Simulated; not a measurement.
# BaS: Cu on a Ba site, part 4 of 4

A defect calculation: Cu on a Ba site in BaS, supercell of 32 sites, in the charges +1, 0, -1.

DFT PBE, scalar-relativistic, plane waves, PAW. The steps go on from the part before.

## Step 18: More of the same log: Cu on a Ba site (a), charge -1, atoms relaxed at the host's cell, started again with a moment of 2 muB

Output, continued:

```text
  atom  14  Ba    -0.00000000    -0.00060001    -0.00060001
  atom  15  Ba     0.00060001    -0.00000000    -0.00060001
  atom  16  Ba     0.00060001    -0.00060001    -0.00000000
  atom  17  S     -0.00000000     0.01520811    -0.00000000
  atom  18  S     -0.00000000    -0.00000000     0.01520811
  atom  19  S     -0.00000000     0.00000000     0.00000000
  atom  20  S     -0.00000000     0.00000000     0.00000000
  atom  21  S      0.00000000    -0.00000000     0.00000000
  atom  22  S      0.00000000    -0.01520811    -0.00000000
  atom  23  S     -0.00000000     0.00000000     0.00000000
  atom  24  S     -0.00000000     0.00000000     0.00000000
  atom  25  S      0.00000000     0.00000000    -0.00000000
  atom  26  S     -0.00000000     0.00000000     0.00000000
  atom  27  S      0.00000000    -0.00000000     0.00000000
  atom  28  S      0.00000000     0.00000000     0.00000000
  atom  29  S     -0.01520811    -0.00000000    -0.00000000
  atom  30  S     -0.00000000     0.00000000    -0.01520811
  atom  31  S     -0.00000000    -0.00000000     0.00000000
  atom  32  S      0.01520811     0.00000000     0.00000000
  max |Σ_I F_I| component: 1.21e-17 eV/Å
--- Charged-cell corrections in eV (Makov–Payne, q = -1.000 e, ε = 15.313) ---
  F (periodic)     = -110356.803559  (uncorrected; the corrections below are reported, never added to it)
  E_corr1          = +0.133085  (monopole, q²α_M/2εL)
  F Makov-Payne    = -110356.670475  (F + E_corr1; no measured alignment; for a localised charge, not one spread in a band: unchecked)
  no potential alignment in this run, which stands beside a crystal: run the host's input off dft write-host-input, and read the two finished runs by dft place-levels (neither reads a slab, a wire or a sheet, whose cell leaves a vacuum)
--- Band table (eV) ---
[... 4 lines left out ...]
--- Relaxed structure (2 steps of the walk, 2 accepted, 0 SCFs on fresh bases) ---
  F+E_penalty+E_count = -110356.80355926 eV   max|allowed force component| = 1.521e-2 eV/Å
  atoms:
    - { symbol: Cu, position: [0.0, 0.24999999999999994, 0.75] }
    - { symbol: Ba, position: [0.24623855867499997, 0.24999999999999997, 0.503761441325] }
    - { symbol: Ba, position: [0.0, 0.496238558675, 0.503761441325] }
    - { symbol: Ba, position: [0.5, 0.25000000000000006, 0.25] }
    - { symbol: Ba, position: [0.24623855867500002, 0.496238558675, 0.24247711735000002] }
    - { symbol: Ba, position: [0.0, 0.75, 0.24999999999999994] }
    - { symbol: Ba, position: [0.753761441325, 0.25, -0.003761441325000031] }
    - { symbol: Ba, position: [0.49247711735, 0.496238558675, -0.0037614413250000025] }
    - { symbol: Ba, position: [0.24623855867500005, 0.74247711735, -0.0037614413250000034] }
    - { symbol: Ba, position: [0.0, 0.0037614413250000034, -0.0037614413250000025] }
    - { symbol: Ba, position: [0.753761441325, 0.496238558675, 0.75] }
    - { symbol: Ba, position: [0.49999999999999994, 0.75, 0.7500000000000001] }
    - { symbol: Ba, position: [0.246238558675, 0.003761441324999948, 0.75] }
    - { symbol: Ba, position: [0.753761441325, 0.75752288265, 0.503761441325] }
    - { symbol: Ba, position: [0.50752288265, 0.0037614413250000225, 0.503761441325] }
    - { symbol: Ba, position: [0.753761441325, 0.0037614413250000034, 0.25752288265] }
    - { symbol: S, position: [0.0, 0.4978174137, -0.0021825862999999834] }
    - { symbol: S, position: [0.24781741369999993, 0.49781741370000004, 0.7500000000000001] }
    - { symbol: S, position: [0.0, 0.7500000000000001, 0.7500000000000001] }
    - { symbol: S, position: [0.5, 0.5, 0.5] }
    - { symbol: S, position: [0.24999999999999997, 0.75, 0.49999999999999994] }
    - { symbol: S, position: [0.0, 0.002182586300000011, 0.5021825863] }
    - { symbol: S, position: [0.75, 0.49999999999999994, 0.25] }
    - { symbol: S, position: [0.49999999999999994, 0.75, 0.25] }
    - { symbol: S, position: [0.25, 0.0, 0.25] }
    - { symbol: S, position: [0.0, 0.25, 0.25] }
    - { symbol: S, position: [0.7500000000000001, 0.7500000000000001, 0.0] }
    - { symbol: S, position: [0.5, 0.0, 0.0] }
    - { symbol: S, position: [0.24781741369999996, 0.24999999999999997, -0.0021825863] }
    - { symbol: S, position: [0.7521825863000001, 0.002182586300000059, 0.7500000000000002] }
    - { symbol: S, position: [0.5, 0.25000000000000006, 0.75] }
    - { symbol: S, position: [0.7521825863, 0.25000000000000006, 0.5021825863] }
--- Löwdin populations: 32 sites ---
  site symbol       q [e]    m [muB]
     0     Cu     18.5377     0.0000
     1     Ba      8.4018    -0.0000
     2     Ba      8.4018    -0.0000
     3     Ba      8.4089    -0.0000
     4     Ba      8.4018    -0.0000
     5     Ba      8.4089    -0.0000
     6     Ba      8.4018    -0.0000
     7     Ba      8.4018    -0.0000
     8     Ba      8.4018    -0.0000
     9     Ba      8.4018    -0.0000
    10     Ba      8.4018    -0.0000
    11     Ba      8.4089    -0.0000
    12     Ba      8.4018    -0.0000
    13     Ba      8.4018    -0.0000
    14     Ba      8.4018    -0.0000
    15     Ba      8.4018    -0.0000
    16      S      7.2769     0.0000
    17      S      7.2769     0.0000
    18      S      7.3273     0.0000
    19      S      7.3235     0.0000
    20      S      7.3235     0.0000
    21      S      7.2769     0.0000
    22      S      7.3235     0.0000
    23      S      7.3273     0.0000
    24      S      7.3235     0.0000
    25      S      7.3273     0.0000
    26      S      7.3235     0.0000
    27      S      7.3235     0.0000
    28      S      7.2769     0.0000
    29      S      7.2769     0.0000
    30      S      7.3273     0.0000
    31      S      7.2769     0.0000
  spilling = 0.016925 (of n_electrons = 266.000000)
```

It took 24 s on 4 threads of AMD EPYC 9R45 (Zen 5), shared host; peak memory 3.4 GiB.

Relaxation path:

| step | energy from step 1 (eV/cell) | largest force component (eV/Å) |
| --- | --- | --- |
| 1 | 0.0000 | 0.0152 |
| 2 | 0.0000 | 0.0152 |

Step 1 is the start. Step 2 solves the same geometry again.

For the maps the cell is shifted so that the defect's site lies at its middle.

Density in a lattice plane of the grid's cell (edges 11.13 and 11.13 Å, at 0.500 of the third edge), which holds Cu and Ba and S.

Values in e/Å³, 12 rows by 12 columns:
```
 0.95  0.11  0.03  0.03  0.08  0.44  0.65  0.12  0.03  0.05  0.08  0.61
 0.03  0.03  0.08  0.81  0.61  0.09  0.05  0.03  0.13  0.63  0.40  0.08
 0.01  0.03  0.81  0.21  1.08  0.03  0.01  0.05  0.66 -0.03  0.63  0.05
 0.05  0.08  0.61  1.08  0.14  0.02  0.03  0.07  0.44  0.66  0.13  0.03
 0.65  0.44  0.09  0.03  0.02  0.06  0.53  0.23  0.07  0.05  0.03  0.12
-0.04  0.65  0.05  0.01  0.03  0.53 70.81  0.53  0.03  0.01  0.05  0.65
 0.65  0.12  0.03  0.05  0.07  0.23  0.53  0.06  0.02  0.03  0.09  0.44
 0.05  0.03  0.13  0.66  0.44  0.07  0.03  0.02  0.14  1.08  0.61  0.08
 0.01  0.05  0.63 -0.03  0.66  0.05  0.01  0.03  1.08  0.21  0.81  0.03
 0.03  0.08  0.40  0.63  0.13  0.03  0.05  0.09  0.61  0.81  0.08  0.03
 0.95  0.61  0.08  0.05  0.03  0.12  0.65  0.44  0.08  0.03  0.03  0.11
 0.19  0.95  0.03  0.01  0.05  0.65 -0.04  0.65  0.05  0.01  0.03  0.95
```
Columns run along the first of these edges and rows up along the second, over one cell in 12 and 12 even steps from the bottom left corner. Atoms in the plane (fractional): Cu at (0.50, 0.50), Ba at (0.75, 0.25), Ba at (0.00, 0.00), Ba at (0.25, 0.75), S at (0.50, 0.00), S at (0.75, 0.75), S at (0.00, 0.50), S at (0.25, 0.25).

ELF in the same plane.

Ten even steps from ' ' (0.01) to '@' (0.93):
```
**@@**          ::##@@%%##@@%%==          ==@@##
%%==              --##@@%%##==    ::++++....**%%
          --##%%**..::++++::    ==##%%%%##::  ..
        ++@@####@@++          ==%%@@##%%@@##::  
      --@@++  ::@@++        ::##@@++  ++@@##--  
      ==@@##++@@##          --##@@####@@%%==    
++++::..**%%%%++            ..++%%%%%%##==    ::
%%@@##--......          ....  ..--++==::    ==##
##%%@@##::            ..--::..            ==%%@@
  ++@@##--          ..==@@==..          --##@@++
##@@%%==            ..::--..            ::##@@%%
%%##==    ::==++--..  ....          ......--##@@
++::    ==##%%%%%%++..            ++%%%%**..::++
      ==%%@@####@@##--          ##@@++##@@==    
    --##@@++  ++@@##::        ++@@::  ++@@--    
    ::##@@%%##@@%%==          ++@@####@@++      
  ..  ::##%%%%##==    ::++++::..**%%##--        
%%%%**....++++::    ==##%%@@##--              ==
**##@@==          ==%%@@##%%@@##::          **@@
  --@@==        --##@@++  ++@@##--        ==@@--
```
Columns run along the first of these edges and rows up along the second, over one cell in 24 and 20 even steps from the bottom left corner. Atoms in the plane (fractional): Cu at (0.50, 0.50), Ba at (0.75, 0.25), Ba at (0.00, 0.00), Ba at (0.25, 0.75), S at (0.50, 0.00), S at (0.75, 0.75), S at (0.00, 0.50), S at (0.25, 0.25).

Both are smooth fields of the valence electrons: close to the nuclei they are not physical.

The highest ELF values outside the cores: 0.87 in the shell around S, 0.8 Å from S.

Both starts end within 3 meV of each other, with 0.00 and 0.00 μB.

## Step 19: Putting the energies together

| charge | E(defect cell) - E(host) (eV) | image and alignment correction (eV) | over the neutral state, Fermi level at the valence top (eV) | formation energy (eV) | moment over the host's (μB) | largest move (Å) | neighbours |
| --- | --- | --- | --- | --- | --- | --- | --- |
| +1 | -674.228 | -0.265 | -0.125 | 6.76 | 2.00 | 0.37 | 6 S at 2.84 Å |
| 0 | -668.755 | 0.000 | 0.000 | 6.88 | 1.00 | 0.15 | 6 S at 3.06 Å |
| -1 | -662.991 | 0.411 | 0.564 | 7.44 | 0.00 | 0.07 | 6 S at 3.19 Å |

Atoms are taken from and returned to the elements' standard states: Ba -5949.539 eV, Cu -6625.175 eV an atom at this level. Charged cells are corrected for image charges with the static dielectric tensor and aligned with the host's potential at far atoms (dft place-levels); the valence top of the host lies at 5.612 eV on the runs' scale, and no band-filling term is added.

| Fermi level (eV) | charge +1 | charge 0 | charge -1 |
| --- | --- | --- | --- |
| 0.00 | 6.76 | 6.88 | 7.44 |
| 0.56 | 7.31 | 6.88 | 6.89 |
| 1.12 | 7.87 | 6.88 | 6.33 |
| 1.68 | 8.43 | 6.88 | 5.77 |
| 2.23 | 8.99 | 6.88 | 5.21 |

## Step 20: Summary of results

This closing draws on all 4 parts.

```
                                                  quantity          value
                                 formation energy, neutral        6.88 eV
                                           moment, neutral        1.00 μB
nearest atoms after relaxation, one image of each, neutral  6 S at 3.06 Å
                        level (+1/0) above the valence top        0.13 eV
                        level (0/-1) above the valence top        0.56 eV
        step 16, run with ecutwfc 700 eV (against step 13)  -0.3 meV/atom
```

In words: Forming the neutral defect takes 6.88 eV with the elements as reservoirs. The neutral defect changes the cell's moment by 1.00 μB. Among the charges computed the stable one is +1 at the valence top, changing to 0 at 0.13 eV, changing to -1 at 0.56 eV, in a gap of 2.23 eV. The alignment term, up to 0.40 eV here, is marked as doubtful by the program in a cell of this size. Levels are placed in the host's Kohn-Sham gap, which is usually too small at this level and squeezes them. A cell of 32 sites leaves finite-size errors of tenths of an eV, or more where the defect fills or empties host bands. A distortion of lower symmetry was not tried. Where the defect's electrons or holes spill into a band, band filling in so small a cell adds more. Starting moments were lost in some runs.
